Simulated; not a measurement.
# CdS: response to strain

CdS is deformed so: zz strain of -3 %. What stress and forces result, by LAPW, PAW and all-electron datasets made for the crystal?

Method: DFT PBEsol, scalar-relativistic.

**1. Starting point**

Symmetry: P6_3mc, No. 186, hexagonal system. The conventional cell has a = 4.135 Å, b = 4.135 Å, c = 6.749 Å, α = 90.00°, β = 90.00°, γ = 120.00°. Around Cd (site symmetry 3m) lie 4 S at 2.51 to 2.60 Å. Around S (site symmetry 3m) lie 4 Cd at 2.51 to 2.60 Å.

Structure file:

```cif
data_structure
_symmetry_space_group_name_H-M 'P 1'
_symmetry_Int_Tables_number 1
_cell_length_a 4.1348
_cell_length_b 4.1348
_cell_length_c 6.7490
_cell_angle_alpha 90.000
_cell_angle_beta 90.000
_cell_angle_gamma 120.000
_cell_volume 99.93
loop_
_atom_site_label
_atom_site_type_symbol
_atom_site_fract_x
_atom_site_fract_y
_atom_site_fract_z
_atom_site_occupancy
Cd1 Cd 0.33333 0.66667 0.00000 1
Cd2 Cd 0.66667 0.33333 0.50000 1
S1 S 0.33333 0.66667 0.38500 1
S2 S 0.66667 0.33333 0.88500 1
```

Atoms are numbered in the order of the input: Cd1, Cd2, S3, S4.

**2. The deformed structure**

Space group P6_3mc before, P6_3mc after.

**3. All-electron LAPW**

The input, input.yaml:

```yaml
crystal:
  lattice:
    - [4.1347992034, 0.0, 0.0]
    - [-2.0673996017, 3.5808411497, 0.0]
    - [0.0, 0.0, 6.54653]
  atoms:
    - { symbol: Cd, position: [0.3333333333, 0.6666666667, 0.0] }
    - { symbol: Cd, position: [0.6666666667, 0.3333333333, 0.5] }
    - { symbol: S, position: [0.3333333333, 0.6666666667, 0.385] }
    - { symbol: S, position: [0.6666666667, 0.3333333333, 0.885] }
kpoints:
  mp_grid: { grid: [7, 7, 4] }
  band_path:
    path:
      - [0.0, 0.0, 0.0]
      - [0.5, 0.0, 0.0]
      - [0.3333333333, 0.3333333333, 0.0]
      - [0.0, 0.0, 0.0]
      - [0.0, 0.0, 0.5]
      - [0.5, 0.0, 0.5]
      - [0.3333333333, 0.3333333333, 0.5]
      - [0.0, 0.0, 0.5]
      - [0.5, 0.0, 0.5]
    npoints: 5
scf:
  occupations: { method: fermi_dirac, width: 0.01 }
hamiltonian:
  xc: pbesol
  pseudopotentials: { kind: all_electron, lapw: { basis_error: 0.001 } }
output:
  forces: true
  stress: true
  eigenvalues: true
```

Command:

```bash
> dft run input.yaml --threads 1 --pin off --max-ram 6144MiB --backend cpu --events-out ev --progress --plain --runs-dir out
```

Standard output:

```text
LAPW: plane waves up to 8.129 Å⁻¹, error target 1.0e-3 eV per atom; small_component_spin mean_spin; S in spheres of 1.086 Å, 14 of its electrons in bands, Dirac shells []; Cd in spheres of 1.417 Å, 20 of its electrons in bands, Dirac shells []
Engine: dft
Pseudopotentials: kind: all_electron
Pseudopotential: Cd, LAPW, valence charge 20, Koelling and Harmon's equation, gaussian nucleus
Pseudopotential: S, LAPW, valence charge 14, Koelling and Harmon's equation, gaussian nucleus
Functional definition: PBEsol
  exchange = pbesol_x
  correlation = pbesol_c
Crystal: 4 atoms, lattice volume = 96.928 Å³
Basis set: ecut = 251.7381480655031 eV, 881 PW (Γ), exchange–correlation at level 2
Bands: 41, of which v1, the nominal top of the filled ones, is band 34 counted from 1 (33 counted from 0)
Symmetry: 12 space group operations
Space group: P63mc (ITA 186), of the structure as read, at distance tolerance 4.6e-5 Å
k-points: 24 of 196 (time reversal used)
Non-local potential: Cd, projectors of the file, none
Non-local potential: S, projectors of the file, none
Initial density: superposition of atomic densities (chi_scale 0.1, normalization cell, long waves kept (reshape's long-wave potential 0.00 eV rms))
Initial wavefunctions: plane waves of lowest kinetic energy (no species holds an atomic orbital)
Functional: x = pbesol(κ = 0.804, μ = 0.12345679012345678), c = pbesol(β = 0.046)
iter 1 solved again at ethr=3.75e-3 eV; its pass at ethr=1.00e-1 eV (dr2=2.55e0 eV) is discarded
SCF iter   1: F=—  HF=-326024.706808 eV  |F-HF|=—  |Δ(HF+E_count)|=         —  Δρ=3.67e-2  dr2=2.55e0  ethr=3.75e-3  ⟨swp⟩=2.0  Hψ=6700  notcnv=0
preconditioner: auto → Resta (q_TF=auto, 2.572 Å⁻¹)  ε∞=4.8  [insulator: Δε(μ)=1.684 eV  Ē_g=11.609 eV  σ=0.010 eV  W_gap=1.00  n_scr=22 (ndim 8)  ℏωp=22.6 eV  f_vac=0.133  D(μ)=0.00/eV (n_scr^D=0)  ε∞_Penn≈4.8]
SCF iter   2: F=—  HF=-326023.797171 eV  |F-HF|=—  |Δ(HF+E_count)|=   9.10e-1  Δρ=1.52e-2  dr2=3.99e-1  ethr=3.75e-3  ⟨swp⟩=3.0  Hψ=2943  notcnv=0
SCF iter   3: F=—  HF=-326023.709805 eV  |F-HF|=—  |Δ(HF+E_count)|=   8.74e-2  Δρ=7.99e-3  dr2=1.08e-1  ethr=5.87e-4  ⟨swp⟩=2.0  Hψ=2874  notcnv=0
iter 4 solved again at ethr=1.16e-5 eV; its pass at ethr=1.59e-4 eV (dr2=7.86e-3 eV) is discarded
SCF iter   4: F=—  HF=-326023.690644 eV  |F-HF|=—  |Δ(HF+E_count)|=         —  Δρ=2.48e-3  dr2=7.83e-3  ethr=1.16e-5  ⟨swp⟩=2.0  Hψ=5068  notcnv=0
the basis was enlarged: its passes take 75.4 KiB over the memory plan, 1 of 1 planned eigensolver slots
SCF iter   5: F=—  HF=-326023.690002 eV  |F-HF|=—  |Δ(HF+E_count)|=   6.43e-4  Δρ=7.04e-4  dr2=4.83e-4  ethr=1.15e-5  ⟨swp⟩=2.0  Hψ=2884  notcnv=0
SCF iter   6: F=—  HF=-326023.690737 eV  |F-HF|=—  |Δ(HF+E_count)|=   7.35e-4  Δρ=2.33e-4  dr2=7.80e-5  ethr=7.10e-7  ⟨swp⟩=3.0  Hψ=2989  notcnv=0
SCF iter   7: F=—  HF=-326023.690912 eV  |F-HF|=—  |Δ(HF+E_count)|=   1.76e-4  Δρ=5.41e-5  dr2=5.75e-6  ethr=1.15e-7  ⟨swp⟩=3.0  Hψ=3037  notcnv=0
SCF iter   8: F=—  HF=-326023.690928 eV  |F-HF|=—  |Δ(HF+E_count)|=   1.52e-5  Δρ=1.80e-5  dr2=6.59e-7  ethr=8.45e-9  ⟨swp⟩=3.0  Hψ=2980  notcnv=0
SCF iter   9: F=-326023.690928 eV  HF=-326023.690928 eV  |F-HF|=2.97e-8  |Δ(HF+E_count)|=   5.53e-7  Δρ=3.34e-6  dr2=1.61e-8  ethr=9.69e-10  ⟨swp⟩=3.0  Hψ=2930  notcnv=0
SCF 1 converged in 9 iterations: F = -326023.690928 eV  dr2 = 1.61e-8
NSCF: frozen V_eff on 41 k-points
SCF converged after 9 iterations
Free energy (F): -326023.690928 eV
Harris-Foulkes:  -326023.690928 eV  (|F-HF|=2.97e-8)
Internal energy: -326023.690928 eV  (E = F + TS)
E sigma→0 (E₀):  -326023.690928 eV
Fermi energy:    8.567066 eV
--- Per-component energies (eV) ---
  E_band       = -3438.237276
  E_kinetic    = 340564.884614
  E_xc         = -9638.132275
  E_electrostatic = -656950.443267  (all electrons and nuclei)
  E_smearing   = -0.000000  (= −TS)
  E_closure    = 0.000000  (closes the sum)
  E_atoms      = -326010.068184  (free atoms, spherical and without spin; not in F)
  Σ components = -326023.690928   (vs F -326023.690928, Δ=0.00e0)
  Basis errors (estimates in eV, not in F): energy 4.5e-4 per atom: plane waves 4.1e-4 (2.4e-4 summed), levels above the bands 5.1e-263, relativity 1.9e-8, radial functions 4.3e-5, core shells 2.8e-7; eigenvalues (radial functions only) 1.0e-6; not estimated: angular momenta, meshes, grids; target (lapw.basis_error) 1.0e-3; muffin-tin radii S 1.086 Å, Cd 1.417 Å
--- Forces (eV/Å), atoms counted from 1 ---
  atom   1  Cd    -0.00000000    -0.00000000     0.05257859
  atom   2  Cd    -0.00000000     0.00000000     0.05257859
  atom   3  S      0.00000000    -0.00000000    -0.05259551
  atom   4  S     -0.00000000     0.00000000    -0.05259551
  max |Σ_I F_I| component: 3.38e-5 eV/Å
--- Stress (GPa, compression-positive) ---
        0.968976      -0.000000       0.000000
        0.000000       0.968976      -0.000000
        0.000000      -0.000000       1.753472
  P = ⅓ Tr σ = 1.2305 GPa (12.305 kbar)
--- Band table (eV; the first three rows and the last of 24) ---
  k-point 0: bands = ["-196.1521", "-196.1521", "-141.2092", "-141.2092", "-141.2092", "-141.2092", "-141.2002", "-141.2002", "-93.2425", "-93.2425", "-54.3471", "-54.3464", "-54.3464", "-54.3463", "-54.3462", "-54.3462", "-4.5308", "-4.0448", "0.2021", "0.2021", "0.2375", "0.2863", "0.2863", "0.6605", "0.6605", "0.7732", "0.7732", "1.1806", "3.5001", "7.1397", "7.1397", "7.9635", "7.9635", "7.9880", "9.1446", "10.4802", "14.2309", "14.2309", "14.9339", "15.3881", "15.3881"]
  k-point 1: bands = ["-196.1521", "-196.1521", "-141.2092", "-141.2092", "-141.2092", "-141.2092", "-141.2002", "-141.2002", "-93.2425", "-93.2425", "-54.3470", "-54.3464", "-54.3464", "-54.3464", "-54.3463", "-54.3463", "-4.4571", "-4.1119", "0.2098", "0.2098", "0.2693", "0.2693", "0.2786", "0.6811", "0.6811", "0.7608", "0.7608", "0.8571", "4.1828", "6.9765", "7.2540", "7.2540", "7.8361", "7.8361", "10.0580", "10.5994", "14.2878", "14.2878", "14.2955", "15.0678", "15.0678"]
  k-point 2: bands = ["-196.1521", "-196.1521", "-141.2092", "-141.2092", "-141.2092", "-141.2092", "-141.2002", "-141.2002", "-93.2425", "-93.2425", "-54.3467", "-54.3467", "-54.3463", "-54.3463", "-54.3463", "-54.3463", "-4.2813", "-4.2813", "0.2350", "0.2350", "0.2350", "0.2350", "0.4600", "0.4600", "0.7250", "0.7250", "0.7250", "0.7250", "5.5368", "5.5368", "7.5384", "7.5384", "7.5384", "7.5384", "10.7282", "10.7282", "14.1137", "14.1137", "14.5649", "14.5649", "14.5649"]
  k-point 23: bands = ["-196.1521", "-196.1521", "-141.2092", "-141.2092", "-141.2092", "-141.2092", "-141.2002", "-141.2002", "-93.2425", "-93.2425", "-54.3469", "-54.3469", "-54.3466", "-54.3466", "-54.3464", "-54.3464", "-3.9588", "-3.9588", "0.3953", "0.3953", "0.4381", "0.4381", "0.6288", "0.6288", "0.7061", "0.7061", "1.2340", "1.2340", "3.8016", "3.8016", "5.5206", "5.5206", "6.8933", "6.8933", "12.3799", "12.3799", "13.8996", "13.8996", "14.4469", "14.4469", "16.5207"]
```

It took 54 s on 1 thread of Arm Neoverse V2, shared host; peak memory 0.38 GiB.

This run gives: pressure 1.23 GPa; gap 1.16 eV, direct at Γ; largest force 0.053 eV/Å.

**4. Frozen-core PAW**

The input, input.yaml:

```yaml
crystal:
  lattice:
    - [4.1347992034, 0.0, 0.0]
    - [-2.0673996017, 3.5808411497, 0.0]
    - [0.0, 0.0, 6.54653]
  atoms:
    - { symbol: Cd, position: [0.3333333333, 0.6666666667, 0.0] }
    - { symbol: Cd, position: [0.6666666667, 0.3333333333, 0.5] }
    - { symbol: S, position: [0.3333333333, 0.6666666667, 0.385] }
    - { symbol: S, position: [0.6666666667, 0.3333333333, 0.885] }
kpoints:
  mp_grid: { grid: [7, 7, 4] }
scf:
  occupations: { method: fermi_dirac, width: 0.01 }
hamiltonian:
  xc: pbesol
  pseudopotentials: { kind: paw }
output:
  forces: true
  stress: true
  eigenvalues: true
  efg: { contact_densities: true }
  write_density: true
  write_potential: true
  elf: true
  volumetric_format: npy
```

Command:

```bash
> dft run input.yaml --threads 1 --pin off --max-ram 6144MiB --backend cpu --events-out ev --progress --plain --runs-dir out
```

Standard output:

```text
Cd: output.efg is read without spin–orbit coupling, which moves field gradients at and beside such atoms by some per cent and up to a factor of two; PAW files take it under magnetization.noncollinear and magnetization.spin_orbit
[... 1 set-up line as earlier in the session ...]
Pseudopotentials: kind: paw
Pseudopotential: Cd, paw, valence charge 20, recommended cutoff 420 eV (normal)
Pseudopotential: S, paw, valence charge 6, recommended cutoff 420 eV (normal)
[... 3 set-up lines as earlier in the session ...]
Crystal: 4 atoms, lattice volume = 96.928 Å³
Basis set: ecut = 420 eV, 1893 PW (Γ), exchange–correlation on 60×60×90 points (8 copies of the dense FFT grid, shifted against one another)
Bands: 32, of which v1, the nominal top of the filled ones, is band 26 counted from 1 (25 counted from 0)
[... 2 set-up lines as earlier in the session ...]
k-points: 24 of 196 (time reversal used)
Non-local potential: Cd, projectors of the file, l = 0: 3, l = 1: 2, l = 2: 2, l = 3: 1
Non-local potential: S, projectors of the file, l = 0: 2, l = 1: 2, l = 2: 2
PAW form: soft (Blöchl's): semilocal exchange-correlation on the pseudo side does not see the compensation charge
PAW frozen core: Cd, regenerated for the run's functional, and the local potential with it (the file was generated under x = pbe(κ = 0.804, μ = 0.2195149727645171), c = pbe(β = 0.06672455060314922))
PAW frozen core: S, regenerated for the run's functional, and the local potential with it (the file was generated under x = pbe(κ = 0.804, μ = 0.2195149727645171), c = pbe(β = 0.06672455060314922))
PAW one-centre angular grid: Cd, 590 points (default); XC on 64 Gauss nodes
PAW one-centre angular grid: S, 110 points (default); XC on 64 Gauss nodes
Initial density: superposition of atomic densities (neutral atoms: chi_scale 0, normalization atom), corrected by the library's trained network
Initial wavefunctions: pseudopotential atomic-orbital guess
[... 1 set-up line as earlier in the session ...]
SCF iter   1: F=—  HF=-18140.447319 eV  |F-HF|=—  |Δ(HF+E_count)|=         —  Δρ=5.21e-3  dr2=3.46e-2  ethr=1.77e-3  ⟨swp⟩=6.3  Hψ=3177  notcnv=0
preconditioner: auto → Resta (q_TF=auto, 2.459 Å⁻¹)  ε∞=4.8  [insulator: Δε(μ)=1.093 eV  Ē_g=11.628 eV  σ=0.010 eV  W_gap=1.00  n_scr=22 (ndim 8)  ℏωp=22.6 eV  f_vac=0.116  D(μ)=0.00/eV (n_scr^D=0)  ε∞_Penn≈4.8]
SCF iter   2: F=—  HF=-18140.438915 eV  |F-HF|=—  |Δ(HF+E_count)|=   8.40e-3  Δρ=2.00e-3  dr2=6.08e-3  ethr=6.66e-5  ⟨swp⟩=2.9  Hψ=1471  notcnv=0  defer=41
SCF iter   3: F=—  HF=-18140.437377 eV  |F-HF|=—  |Δ(HF+E_count)|=   1.54e-3  Δρ=4.66e-4  dr2=2.46e-4  ethr=1.17e-5  ⟨swp⟩=2.0  Hψ=1218  notcnv=0  defer=41
SCF iter   4: F=—  HF=-18140.437437 eV  |F-HF|=—  |Δ(HF+E_count)|=   6.02e-5  Δρ=1.98e-4  dr2=5.35e-5  ethr=4.74e-7  ⟨swp⟩=2.5  Hψ=1167  notcnv=0  defer=41
SCF iter   5: F=—  HF=-18140.437452 eV  |F-HF|=—  |Δ(HF+E_count)|=   1.45e-5  Δρ=4.92e-5  dr2=3.26e-6  ethr=1.03e-7  ⟨swp⟩=2.5  Hψ=1237  notcnv=0  defer=41
SCF iter   6: F=—  HF=-18140.437459 eV  |F-HF|=—  |Δ(HF+E_count)|=   6.68e-6  Δρ=1.35e-5  dr2=2.53e-7  ethr=6.28e-9  ⟨swp⟩=2.0  Hψ=1159  notcnv=0  defer=41
SCF iter   7: F=-18140.437459 eV  HF=-18140.437459 eV  |F-HF|=3.08e-8  |Δ(HF+E_count)|=   6.29e-7  Δρ=3.12e-6  dr2=1.37e-8  ethr=1.92e-10  ⟨swp⟩=12.2  Hψ=5272  notcnv=0
SCF 1 converged in 7 iterations: F = -18140.437459 eV  dr2 = 1.37e-8
SCF converged after 7 iterations
Free energy (F): -18140.437459 eV
Harris-Foulkes:  -18140.437459 eV  (|F-HF|=3.08e-8)
Internal energy: -18140.437459 eV  (E = F + TS)
E sigma→0 (E₀):  -18140.437459 eV
Fermi energy:    7.708650 eV
--- Per-component energies (eV) ---
  E_band       = -1003.747971
  E_kinetic    = 1223.753272
  E_local      = -7967.576490  (includes V_loc(G=0)·N_el)
  E_nonlocal   = 130.834512
  E_hartree    = 3657.691151
  E_xc         = -543.089804
  E_vxc        = -616.735944  (∫ρ·V_xc dr)
  E_paw        = -9196.358338  (= ΣΔE_a)
  E_vpaw       = -1089.406090  (= ΣTr[D̂ρ^β])
  E_aug_tail   = 0.000029  (compensation charges beyond the density's cutoff)
  E_ewald      = -5446.499609
  E_core_change = 0.807818  (= ΣΔE_core)
  E_smearing   = -0.000000  (= −TS)
  E_closure    = -0.000000  (closes the sum)
  Σ components = -18140.437459   (vs F -18140.437459, Δ=0.00e0)
--- Forces (eV/Å), atoms counted from 1 ---
  atom   1  Cd     0.00000000     0.00000000     0.05268591
  atom   2  Cd     0.00000000    -0.00000000     0.05268591
  atom   3  S     -0.00000000     0.00000000    -0.05267436
  atom   4  S      0.00000000    -0.00000000    -0.05267436
  max |Σ_I F_I| component: 2.31e-5 eV/Å
--- Stress (GPa, compression-positive) ---
        0.939659       0.000000      -0.000000
        0.000000       0.939659       0.000000
       -0.000000       0.000000       1.730504
  P = ⅓ Tr σ = 1.2033 GPa (12.033 kbar)
--- PAW observables at the nuclei: V_zz in 10²¹ V/m², potentials from the cell's mean, atoms counted from 1 ---
  atom   1  Cd V_zz =    +1.043573   η = 0.0000   by run symmetry: allowed
            electrostatic potential = -7704.268725 V   contact ρ = 1034375.470949 e/Å³
  atom   2  Cd V_zz =    +1.043573   η = 0.0000   by run symmetry: allowed
            electrostatic potential = -7704.268725 V   contact ρ = 1034375.470949 e/Å³
  atom   3  S  V_zz =    -1.002759   η = 0.0000   by run symmetry: allowed
            electrostatic potential = -1633.713008 V   contact ρ = 19699.310777 e/Å³
  atom   4  S  V_zz =    -1.002759   η = 0.0000   by run symmetry: allowed
            electrostatic potential = -1633.713008 V   contact ρ = 19699.310777 e/Å³
--- Band table (eV; the first three rows and the last of 24) ---
  k-point 0: bands = ["-94.1007", "-94.1007", "-55.2045", "-55.2038", "-55.2038", "-55.2037", "-55.2037", "-55.2037", "-5.3895", "-4.9036", "-0.6547", "-0.6547", "-0.6192", "-0.5705", "-0.5705", "-0.1960", "-0.1960", "-0.0833", "-0.0833", "0.3242", "2.6409", "6.2814", "6.2814", "7.1053", "7.1053", "7.1300", "8.2857", "9.6208", "13.3716", "13.3716", "14.0747", "14.5287"]
  k-point 1: bands = ["-94.1007", "-94.1007", "-55.2044", "-55.2038", "-55.2038", "-55.2038", "-55.2037", "-55.2037", "-5.3158", "-4.9707", "-0.6470", "-0.6470", "-0.5875", "-0.5875", "-0.5781", "-0.1753", "-0.1753", "-0.0956", "-0.0956", "0.0004", "3.3239", "6.1182", "6.3956", "6.3956", "6.9779", "6.9779", "9.1993", "9.7401", "13.4286", "13.4286", "13.4365", "14.2086"]
  k-point 2: bands = ["-94.1007", "-94.1007", "-55.2041", "-55.2041", "-55.2037", "-55.2037", "-55.2037", "-55.2037", "-5.1400", "-5.1400", "-0.6218", "-0.6218", "-0.6218", "-0.6218", "-0.3968", "-0.3968", "-0.1314", "-0.1314", "-0.1314", "-0.1314", "4.6782", "4.6782", "6.6801", "6.6801", "6.6801", "6.6801", "9.8691", "9.8691", "13.2549", "13.2549", "13.7056", "13.7056"]
  k-point 23: bands = ["-94.1007", "-94.1007", "-55.2043", "-55.2043", "-55.2040", "-55.2040", "-55.2038", "-55.2038", "-4.8177", "-4.8177", "-0.4614", "-0.4614", "-0.4185", "-0.4185", "-0.2278", "-0.2278", "-0.1504", "-0.1504", "0.3774", "0.3774", "2.9425", "2.9425", "4.6618", "4.6618", "6.0350", "6.0350", "11.5208", "11.5208", "13.0404", "13.0404", "13.5878", "13.5878"]
```

Wall time 9 s (1 thread of Arm Neoverse V2, shared host); peak memory 0.37 GiB.

Result: pressure 1.20 GPa; gap on the k mesh 1.16 eV; largest force 0.053 eV/Å; Vzz Cd1 1.04 (η = 0.00), S3 -1.00 (η = 0.00) (10²¹ V/m²).

Density in a lattice plane of the grid's cell (edges 4.13 and 6.55 Å, at 0.333 of the third edge), which holds Cd and S.

Values in e/Å³, 12 rows by 8 columns:
```
 0.22  0.15  0.16  0.32  0.99  0.58  0.93  0.74
 0.15  0.07  0.08  0.24  0.87  0.88  1.03  0.62
 0.07  0.03  0.04  0.11  0.39  0.78  0.67  0.27
 0.05  0.02  0.03  0.07  0.23  0.46  0.39  0.16
 0.10  0.06  0.06  0.15  1.31  6.92  4.78  0.57
 0.18  0.15  0.15  0.27  3.90 22.12 15.34  1.42
 0.22  0.25  0.24  0.24  1.32  6.91  4.79  0.60
 0.15  0.21  0.19  0.14  0.17  0.33  0.28  0.15
 0.07  0.10  0.10  0.06  0.05  0.05  0.05  0.05
 0.05  0.07  0.06  0.05  0.04  0.04  0.04  0.04
 0.10  0.13  0.12  0.09  0.13  0.18  0.17  0.11
 0.19  0.22  0.20  0.22  0.50  0.86  0.78  0.37
```
Columns run along the first of these edges and rows up along the second, over one cell in 8 and 12 even steps from the bottom left corner. Atoms in the plane (fractional): Cd at (0.67, 0.50), S at (0.67, 0.89).

ELF in the same plane.

Ten even steps from '0' (0.02) to '9' (0.88):
```
3111125898557996
4111137995004998
4211137996114898
4100136899889987
2000014689999875
1000001344444432
0000001111222111
1011011124454321
1223211246786531
2355421247998531
3577641246786421
4677752124554312
4677753112332112
4566642111111112
2344421000000001
1112110000000000
0111100000000000
1111111134554321
1111112468888752
2111113799999984
```
Columns run along the first of these edges and rows up along the second, over one cell in 16 and 20 even steps from the bottom left corner. Atoms in the plane (fractional): Cd at (0.67, 0.50), S at (0.67, 0.89).

Both are smooth fields of the valence electrons: close to the nuclei they are not physical.

Maxima of ELF outside the ion cores: 0.88 in the shell around S, 0.8 Å from S.

(Part 1 of 2 ends here.)
